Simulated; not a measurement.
# SnP3: one candidate structure, part 3 of 3

Where does SnP3 go from the start given, LaBr3 type (P6_3/m, No. 176)?

DFT PBE, scalar-relativistic, plane waves, PAW. Earlier steps stand in the parts before.

**5. The relaxation (candidate A)**

Contents of input.yaml:

```yaml
crystal:
  lattice:
    - [7.2888431675, 0.0, 0.0]
    - [-3.6444215837, 6.3123233473, 0.0]
    - [0.0, 0.0, 3.3106490195]
  atoms:
    - { symbol: Sn, position: [0.3333333333, 0.6666666667, 0.25] }
    - { symbol: Sn, position: [0.6666666667, 0.3333333333, 0.75] }
    - { symbol: P, position: [0.2935054537, 0.1467527268, 0.25] }
    - { symbol: P, position: [0.1467527268, 0.2935054537, 0.75] }
    - { symbol: P, position: [0.8532472732, 0.1467527268, 0.25] }
    - { symbol: P, position: [0.7064945463, 0.8532472732, 0.75] }
    - { symbol: P, position: [0.8532472732, 0.7064945463, 0.25] }
    - { symbol: P, position: [0.1467527268, 0.8532472732, 0.75] }
basis:
  ecutwfc: 420
kpoints:
  mp_grid: { grid: [6, 6, 10] }
hamiltonian:
  xc: pbe
scf:
  occupations: { method: gaussian, width: 0.1 }
output:
  forces: true
  stress: true
  eigenvalues: true
relax:
  adjacent_minimum: "off"
  f_tol: 0.01
  max_steps: 80
  cell: { stress_tol: 0.05 }
```

Output:

```text
Warning: RAYON_NUM_THREADS=1 ignored (pool sized by the plan → 1); use --threads N
Engine: dft, x86_64-unknown-linux-gnu
Pseudopotentials: kind: paw
Pseudopotential: Sn, paw, valence charge 14, recommended cutoff 420 eV (normal), Sn.paw
Pseudopotential: P, paw, valence charge 5, recommended cutoff 420 eV (normal), P.paw
Functional definition: PBE
  parameter kappa = 0.804
  parameter beta = 0.06672455060314922
  exchange = pbe_x(kappa = kappa, mu = beta*pi^2/3)
  correlation = pbe_c(beta = beta)
Crystal: 8 atoms, lattice volume = 152.321 Å³
Basis set: ecut = 420 eV, 2975 PW (Γ), exchange–correlation on 100×100×48 points (8 copies of the dense FFT grid, shifted against one another)
Bands: 37, of which v1, the nominal top of the filled ones, is band 29 counted from 1 (28 counted from 0)
Symmetry: 24 space group operations
Space group: P63/mmc (ITA 194), of the structure as read, at distance tolerance 5.3e-5 Å
k-points: 42 of 360
Non-local potential: Sn, projectors of the file, l = 0: 2, l = 1: 2, l = 2: 2, l = 3: 2
Non-local potential: P, projectors of the file, l = 0: 2, l = 1: 2, l = 2: 2
PAW form: soft (Blöchl's): semilocal exchange-correlation on the pseudo side does not see the compensation charge
PAW one-centre angular grid: Sn, 590 points (default); XC on 64 Gauss nodes
PAW one-centre angular grid: P, 110 points (default); XC on 64 Gauss nodes
Initial density: superposition of atomic densities (neutral atoms: chi_scale 0, normalization atom), corrected by the library's trained network
Initial wavefunctions: pseudopotential atomic-orbital guess
Functional: x = pbe(κ = 0.804, μ = 0.2195149727645171), c = pbe(β = 0.06672455060314922)
SCF iter   1: F=—  HF=-16580.160937 eV  |F-HF|=—  |Δ(HF+E_count)|=         —  Δρ=3.64e-3  dr2=1.66e-2  ethr=1.77e-3  ⟨swp⟩=8.0  Hψ=7862  notcnv=0
preconditioner: auto → Kerker (q_TF=auto, 2.323 Å⁻¹)  [metal: Δε(μ)=0.053 eV  Ē_g=13.465 eV  σ=0.100 eV  W_gap=0.29  n_scr=32 (ndim 8)  ℏωp=22.9 eV  f_vac=0.000  D(μ)=3.04/eV (n_scr^D=14)]
SCF iter   2: F=—  HF=-16580.160007 eV  |F-HF|=—  |Δ(HF+E_count)|=   9.30e-4  Δρ=2.13e-3  dr2=4.96e-3  ethr=2.86e-5  ⟨swp⟩=2.4  Hψ=2614  notcnv=0  defer=1
SCF iter   3: F=—  HF=-16580.161398 eV  |F-HF|=—  |Δ(HF+E_count)|=   1.39e-3  Δρ=4.83e-4  dr2=3.13e-4  ethr=8.56e-6  ⟨swp⟩=3.0  Hψ=2759  notcnv=0  defer=1
SCF iter   4: F=—  HF=-16580.161303 eV  |F-HF|=—  |Δ(HF+E_count)|=   9.58e-5  Δρ=1.79e-4  dr2=3.91e-5  ethr=5.40e-7  ⟨swp⟩=2.0  Hψ=2633  notcnv=0  defer=1
SCF iter   5: F=—  HF=-16580.161297 eV  |F-HF|=—  |Δ(HF+E_count)|=   6.16e-6  Δρ=3.95e-5  dr2=2.18e-6  ethr=6.75e-8  ⟨swp⟩=2.0  Hψ=2697  notcnv=0  defer=1
SCF iter   6: F=—  HF=-16580.161297 eV  |F-HF|=—  |Δ(HF+E_count)|=   6.02e-7  Δρ=8.22e-6  dr2=1.95e-7  ethr=3.75e-9  ⟨swp⟩=2.0  Hψ=2688  notcnv=0  defer=1
SCF iter   7: F=-16580.161297 eV  HF=-16580.161297 eV  |F-HF|=6.74e-9  |Δ(HF+E_count)|=   4.45e-8  Δρ=2.10e-6  dr2=1.65e-8  ethr=1.72e-10  ⟨swp⟩=10.1  Hψ=7333  notcnv=0
SCF 1 converged in 7 iterations: F = -16580.161297 eV  dr2 = 1.65e-8
relax step   1: F+E_penalty+E_count = -16580.16129716 eV  Δ(F+E_penalty+E_count) = +0.000e0 eV  max|allowed force component| = 4.195e-2 eV/Å  Δτ_max = 0.0000 Å  P = +0.141 GPa  Ω = 152.321 Å³  (7 SCF iters, dr2 threshold 1.00e-7 eV, accepted)
Crystal: 8 atoms, lattice volume = 153.301 Å³
Basis set: ecut = 420 eV, 3035 PW (Γ), exchange–correlation on 100×100×48 points (8 copies of the dense FFT grid, shifted against one another)
Initial density: handed on by an earlier stage of this run
Initial wavefunctions: those handed on with the density
iter 1 solved again at ethr=6.25e-7 eV; its pass at ethr=3.10e-3 eV (dr2=3.62e-4 eV) is discarded
SCF iter   1: F=—  HF=-16580.162680 eV  |F-HF|=—  |Δ(HF+E_count)|=         —  Δρ=4.50e-4  dr2=3.92e-4  ethr=6.25e-7  ⟨swp⟩=3.1  Hψ=8341  notcnv=0
preconditioner: auto → Kerker (q_TF=auto, 2.320 Å⁻¹)  [metal: Δε(μ)=0.051 eV  Ē_g=13.453 eV  σ=0.100 eV  W_gap=0.27  n_scr=32 (ndim 8)  ℏωp=22.8 eV  f_vac=0.000  D(μ)=3.06/eV (n_scr^D=14)]
SCF iter   2: F=—  HF=-16580.162665 eV  |F-HF|=—  |Δ(HF+E_count)|=   1.50e-5  Δρ=2.79e-4  dr2=1.53e-4  ethr=6.25e-7  ⟨swp⟩=1.0  Hψ=1554  notcnv=0
SCF iter   3: F=—  HF=-16580.162654 eV  |F-HF|=—  |Δ(HF+E_count)|=   1.04e-5  Δρ=3.18e-5  dr2=1.80e-6  ethr=2.64e-7  ⟨swp⟩=2.0  Hψ=1979  notcnv=0
SCF iter   4: F=—  HF=-16580.162643 eV  |F-HF|=—  |Δ(HF+E_count)|=   1.14e-5  Δρ=1.10e-5  dr2=2.63e-7  ethr=3.10e-9  ⟨swp⟩=2.0  Hψ=2893  notcnv=0
SCF iter   5: F=-16580.162643 eV  HF=-16580.162643 eV  |F-HF|=3.14e-9  |Δ(HF+E_count)|=   3.25e-8  Δρ=3.29e-6  dr2=2.49e-8  ethr=1.90e-10  ⟨swp⟩=7.7  Hψ=6719  notcnv=0
SCF 2 converged in 5 iterations: F = -16580.162643 eV  dr2 = 2.49e-8
relax step   2: F+E_penalty+E_count = -16580.16264297 eV  Δ(F+E_penalty+E_count) = -1.346e-3 eV  max|allowed force component| = 5.099e-3 eV/Å  Δτ_max = 0.0080 Å  P = -0.163 GPa  Ω = 153.301 Å³  energy of the carried Pulay correction = -2.038e-4 eV  (5 SCF iters, dr2 threshold 1.10e-7 eV, accepted)
Crystal: 8 atoms, lattice volume = 153.221 Å³
Basis set: ecut = 420 eV, 3047 PW (Γ), exchange–correlation on 100×100×48 points (8 copies of the dense FFT grid, shifted against one another)
iter 1 solved again at ethr=1.66e-7 eV; its pass at ethr=3.10e-3 eV (dr2=9.63e-5 eV) is discarded
SCF iter   1: F=—  HF=-16580.163064 eV  |F-HF|=—  |Δ(HF+E_count)|=         —  Δρ=2.17e-4  dr2=1.08e-4  ethr=1.66e-7  ⟨swp⟩=3.5  Hψ=8361  notcnv=0
preconditioner: auto → Kerker (q_TF=auto, 2.320 Å⁻¹)  [metal: Δε(μ)=0.041 eV  Ē_g=13.459 eV  σ=0.100 eV  W_gap=0.22  n_scr=32 (ndim 8)  ℏωp=22.8 eV  f_vac=0.000  D(μ)=2.80/eV (n_scr^D=12)]
SCF iter   2: F=—  HF=-16580.163044 eV  |F-HF|=—  |Δ(HF+E_count)|=   2.02e-5  Δρ=1.31e-4  dr2=4.05e-5  ethr=1.66e-7  ⟨swp⟩=1.0  Hψ=1554  notcnv=0
SCF iter   3: F=—  HF=-16580.163038 eV  |F-HF|=—  |Δ(HF+E_count)|=   5.60e-6  Δρ=1.34e-5  dr2=4.47e-7  ethr=6.98e-8  ⟨swp⟩=2.0  Hψ=1969  notcnv=0
SCF iter   4: F=-16580.163038 eV  HF=-16580.163038 eV  |F-HF|=3.38e-9  |Δ(HF+E_count)|=   3.32e-8  Δρ=4.32e-6  dr2=5.78e-8  ethr=6.12e-10  ⟨swp⟩=8.4  Hψ=7131  notcnv=0
SCF 3 converged in 4 iterations: F = -16580.163038 eV  dr2 = 5.78e-8
relax step   3: F+E_penalty+E_count = -16580.16303824 eV  Δ(F+E_penalty+E_count) = -3.953e-4 eV  max|allowed force component| = 9.292e-3 eV/Å  Δτ_max = 0.0023 Å  P = -0.011 GPa  Ω = 153.221 Å³  energy of the carried Pulay correction = -1.873e-4 eV  (4 SCF iters, dr2 threshold 3.55e-7 eV, accepted)
Crystal: 8 atoms, lattice volume = 153.127 Å³
Basis set: ecut = 420 eV, 3023 PW (Γ), exchange–correlation on 100×100×48 points (8 copies of the dense FFT grid, shifted against one another)
iter 1 solved again at ethr=4.24e-9 eV; its pass at ethr=3.10e-3 eV (dr2=2.46e-6 eV) is discarded
SCF iter   1: F=—  HF=-16580.163138 eV  |F-HF|=—  |Δ(HF+E_count)|=         —  Δρ=3.72e-5  dr2=2.22e-6  ethr=4.24e-9  ⟨swp⟩=3.8  Hψ=8701  notcnv=0
preconditioner: auto → Kerker (q_TF=auto, 2.321 Å⁻¹)  [metal: Δε(μ)=0.045 eV  Ē_g=13.461 eV  σ=0.100 eV  W_gap=0.24  n_scr=32 (ndim 8)  ℏωp=22.9 eV  f_vac=0.000  D(μ)=2.88/eV (n_scr^D=12)]
SCF iter   2: F=—  HF=-16580.163128 eV  |F-HF|=—  |Δ(HF+E_count)|=   1.01e-5  Δρ=2.30e-5  dr2=9.16e-7  ethr=3.82e-9  ⟨swp⟩=1.0  Hψ=1554  notcnv=0
SCF iter   3: F=-16580.163128 eV  HF=-16580.163128 eV  |F-HF|=3.48e-9  |Δ(HF+E_count)|=   1.60e-8  Δρ=2.81e-6  dr2=1.05e-8  ethr=4.02e-11  ⟨swp⟩=6.1  Hψ=7822  notcnv=0
SCF 4 converged in 3 iterations: F = -16580.163128 eV  dr2 = 1.05e-8
relax step   4: F+E_penalty+E_count = -16580.16312845 eV  Δ(F+E_penalty+E_count) = -9.021e-5 eV  max|allowed force component| = 2.466e-3 eV/Å  Δτ_max = 0.0004 Å  P = +0.012 GPa  Ω = 153.127 Å³  energy of the carried Pulay correction = -1.677e-4 eV  (3 SCF iters, dr2 threshold 2.33e-8 eV, accepted)
Initial wavefunctions: pseudopotential atomic-orbital guess (no wavefunctions were taken with the density)
iter 1 solved again at ethr=4.84e-7 eV; its pass at ethr=3.10e-3 eV (dr2=2.80e-4 eV) is discarded
SCF iter   1: F=—  HF=-16580.163315 eV  |F-HF|=—  |Δ(HF+E_count)|=         —  Δρ=8.69e-6  dr2=3.13e-8  ethr=4.84e-7  ⟨swp⟩=3.4  Hψ=11524  notcnv=0
eigensolver tolerance schedule: the retry pair's looser diagonalisation over-reported the residual by 8952.37 of it (diagonalisation noise at an unbounded share of the residual, at the tolerance the schedule requests for it); recorded, not acted on — ethr = c·dr2/N_el stays at c = 1.0e-1
SCF iter   2: F=—  HF=-16580.163307 eV  |F-HF|=—  |Δ(HF+E_count)|=   8.09e-6  Δρ=4.15e-6  dr2=9.45e-9  ethr=5.40e-11  ⟨swp⟩=3.6  Hψ=4090  notcnv=0
SCF iter   3: F=—  HF=-16580.163307 eV  |F-HF|=—  |Δ(HF+E_count)|=   2.54e-8  Δρ=2.36e-6  dr2=3.80e-9  ethr=1.63e-11  ⟨swp⟩=2.1  Hψ=2780  notcnv=0
SCF iter   4: F=—  HF=-16580.163307 eV  |F-HF|=—  |Δ(HF+E_count)|=   1.06e-8  Δρ=4.24e-7  dr2=1.88e-10  ethr=6.54e-12  ⟨swp⟩=2.4  Hψ=2624  notcnv=0
SCF iter   5: F=-16580.163307 eV  HF=-16580.163307 eV  |F-HF|=3.64e-12  |Δ(HF+E_count)|=  2.36e-10  Δρ=1.26e-7  dr2=1.98e-11  ethr=1.00e-12  ⟨swp⟩=7.8  Hψ=6918  notcnv=0
SCF 5 converged in 5 iterations: F = -16580.163307 eV  dr2 = 1.98e-11
relax step   5: F+E_penalty+E_count = -16580.16330739 eV  Δ(F+E_penalty+E_count) = -1.789e-4 eV  max|allowed force component| = 2.474e-3 eV/Å  Δτ_max = 0.0000 Å  P = +0.014 GPa  Ω = 153.127 Å³  stress off target by 1.97e-2 GPa  SCF on the basis re-selected at this cell (its energy is not comparable with the rows above)  (5 SCF iters)
basis re-selected at this cell: Δ(F+E_penalty+E_count) = -1.789e-4 eV, ΔP = +0.001 GPa vs the last step (what re-selecting the basis moved, of the pressure what is left beyond the Pulay correction that the steps carried, after the strain that the cell walked since its last selection, with what the two solves' SCF thresholds leave and, on support functions, any second-order correction that the steps lacked; it is no measure of the basis error at this ecutwfc). This SCF's stress stands 1.97e-2 GPa from its target on what of the cell is left free (relax.cell.stress_tol is 5.00e-2 GPa) and its largest allowed force component is 2.47e-3 eV/Å (relax.f_tol is 1.00e-2 eV/Å): within both
SCF converged after 5 iterations
Free energy (F): -16580.163307 eV
Harris-Foulkes:  -16580.163307 eV  (|F-HF|=3.64e-12)
Internal energy: -16580.148930 eV  (E = F + TS)
E sigma→0 (E₀):  -16580.156119 eV
Entropy (-TS):   -0.014377 eV (-1.797 meV/atom)
Fermi energy:    9.820348 eV
--- Per-component energies (eV) ---
  E_band       = -89.271027
  E_kinetic    = 790.575103
  E_local      = -2263.091956  (includes V_loc(G=0)·N_el)
  E_nonlocal   = 136.093557
  E_hartree    = 1277.167812
  E_xc         = -1133.825672
  E_vxc        = -556.589888  (∫ρ·V_xc dr)
  E_paw        = -11685.203934  (= ΣΔE_a)
  E_vpaw       = -750.593519  (= ΣTr[D̂ρ^β])
  E_aug_tail   = 0.000019  (compensation charges beyond the density's cutoff)
  E_ewald      = -3701.863859
  E_smearing   = -0.014377  (= −TS)
  E_closure    = 0.000000  (closes the sum)
  Σ components = -16580.163307   (vs F -16580.163307, Δ=0.00e0)
--- Forces (eV/Å), atoms counted from 1 ---
  atom   1  Sn     0.00000000     0.00000000     0.00000000
  atom   2  Sn    -0.00000000    -0.00000000    -0.00000000
  atom   3  P      0.00214245     0.00123694     0.00000000
  atom   4  P      0.00000000     0.00247388     0.00000000
  atom   5  P     -0.00214245     0.00123694     0.00000000
  atom   6  P     -0.00214245    -0.00123694    -0.00000000
  atom   7  P     -0.00000000    -0.00247388     0.00000000
  atom   8  P      0.00214245    -0.00123694     0.00000000
  max |Σ_I F_I| component: 9.54e-18 eV/Å
--- Stress (GPa, compression-positive) ---
        0.019711      -0.000000      -0.000000
       -0.000000       0.019711      -0.000000
       -0.000000      -0.000000       0.002371
  P = ⅓ Tr σ = 0.0139 GPa (0.139 kbar)
--- Band table (eV; the first three rows and the last of 42) ---
  k-point 0: bands = ["-11.8778", "-11.8777", "-11.7654", "-11.7654", "-11.7641", "-11.7641", "-11.7462", "-11.7462", "-11.7442", "-11.7442", "-5.1893", "-3.0453", "-3.0453", "-0.0964", "-0.0964", "0.1324", "0.5839", "5.5734", "6.4459", "6.4459", "6.5034", "6.6160", "7.8982", "8.1097", "8.1097", "8.3829", "8.3829", "8.6077", "8.6077", "11.3732", "11.5525", "11.5525", "12.2914", "12.2914", "12.7867", "13.0337", "13.0337"]
  k-point 1: bands = ["-11.8608", "-11.8608", "-11.7652", "-11.7652", "-11.7632", "-11.7632", "-11.7522", "-11.7522", "-11.7511", "-11.7511", "-5.0609", "-2.9227", "-2.9227", "0.0122", "0.0122", "0.2515", "0.7205", "4.7845", "5.6945", "6.5642", "6.5642", "6.8971", "6.8971", "7.9116", "7.9231", "8.3214", "8.3214", "9.4596", "9.4596", "10.2316", "10.2316", "11.3329", "11.7217", "12.5198", "12.5198", "12.9553", "13.8389"]
  k-point 2: bands = ["-11.8164", "-11.8164", "-11.7733", "-11.7733", "-11.7692", "-11.7692", "-11.7608", "-11.7608", "-11.7591", "-11.7591", "-4.6766", "-2.5574", "-2.5574", "0.3151", "0.3151", "0.5663", "1.1314", "3.0064", "5.2206", "5.2206", "6.0573", "6.8648", "6.8648", "7.7650", "8.4698", "8.4698", "8.4720", "8.6805", "8.6805", "9.9510", "10.0989", "10.0989", "10.2746", "12.7375", "12.7375", "13.0018", "14.0582"]
  k-point 41: bands = ["-11.8164", "-11.8164", "-11.8163", "-11.8163", "-11.7547", "-11.7547", "-11.7546", "-11.7546", "-11.6995", "-11.6995", "-1.8031", "-1.8031", "-0.6003", "-0.6003", "-0.3344", "-0.3344", "2.7580", "2.7580", "3.7895", "3.7895", "6.0348", "6.0348", "6.2356", "6.2356", "6.5109", "6.5109", "7.5437", "7.5437", "8.7330", "8.7330", "9.1948", "9.1948", "10.3397", "10.3397", "13.4351", "13.4351", "14.1077"]
--- Relaxed structure (4 steps of the walk, 4 accepted, 1 SCFs on fresh bases) ---
  F+E_penalty+E_count = -16580.16330739 eV   max|allowed force component| = 2.474e-3 eV/Å   (the final SCF, on the basis selected at the relaxed cell)
  cell:  # Å, volume = 153.1268 Å³
    - [7.317447650668775, -2.8980983483078355e-11, -1.577114944098189e-33]
    - [-3.6587238253092895, 6.337095556356409, -6.531431123659544e-34]
    - [-5.571516397403617e-34, -7.163378225233224e-34, 3.3021836429426177]
  atoms:
    - { symbol: Sn, position: [0.33333333333333337, 0.6666666666666669, 0.25] }
    - { symbol: Sn, position: [0.6666666666666667, 0.3333333333333333, 0.75] }
    - { symbol: P, position: [0.2918098399216423, 0.14590491996082117, 0.25] }
    - { symbol: P, position: [0.1459049199608211, 0.2918098399216422, 0.75] }
    - { symbol: P, position: [0.854095080039179, 0.1459049199608211, 0.25] }
    - { symbol: P, position: [0.7081901600783578, 0.854095080039179, 0.75] }
    - { symbol: P, position: [0.8540950800391789, 0.7081901600783578, 0.25] }
    - { symbol: P, position: [0.1459049199608211, 0.854095080039179, 0.75] }
```

It took 54 s on 1 thread of an x86-64 CPU, shared host; peak memory 0.56 GiB.

Step by step:

```
step  E - E(step 1) (eV/cell)  largest force component (eV/Å)  pressure (GPa)  volume (Å³)
   1                   0.0000                          0.0419            0.14       152.32
   2                  -0.0013                          0.0051           -0.16       153.30
   3                  -0.0017                          0.0093           -0.01       153.22
   4                  -0.0018                          0.0025            0.01       153.13
   5                  -0.0020                          0.0025            0.01       153.13
```

Step 1 is the start. Step 5 repeats the geometry before it on a plane-wave basis chosen anew for that cell, so its energy need not be comparable with the rows above.

|  | before | after | change |
| --- | --- | --- | --- |
| a (Å) | 7.289 | 7.317 | +0.4 % |
| b (Å) | 7.289 | 7.317 | +0.4 % |
| c (Å) | 3.311 | 3.302 | -0.3 % |
| volume (Å³/atom) | 19.04 | 19.14 | +0.5 % |
| shortest distance (Å) | 2.484 | 2.479 | -0.2 % |
| space group (0.01 Å) | P6_3/mmc | P6_3/mmc | same |

The run keeps the 24 symmetry operations of the start, so it could not have lowered the symmetry.

**6. Ranking**

The summary covers parts 1 to 3. Changes of volume or cell count from the first structure of part 1.

Formation energies count from the elements, computed with the same settings in runs not shown here.

Rows marked E are candidates relaxed earlier by the same steps.

```
candidate                                                start  space group at the end  atoms  volume (Å³/atom)  energy above the lowest (meV/atom)  gap on the mesh (eV)  formation energy (eV/atom)
       E1  structure reported for this formula (R-3m, No. 166)                    R-3m      8             21.65                                 0.0                  0.00                      -0.039
        A                         LaBr3 type (P6_3/m, No. 176)                P6_3/mmc      8             19.14                               328.0                  0.00                      +0.289
       E2                           ReO3 type (Pm-3m, No. 221)                   Pm-3m      4             34.07                              1563.9                  0.00                      +1.525
```

The lowest is E1, in R-3m; A follows 328 meV/atom higher. Other structures, not tried here, may lie lower. Candidate A ended in another space group than at the start: P6_3/m to P6_3/mmc. With -0.04 eV/atom the lowest lies under the elements, which doesn't yet make it stable against other compounds of them.
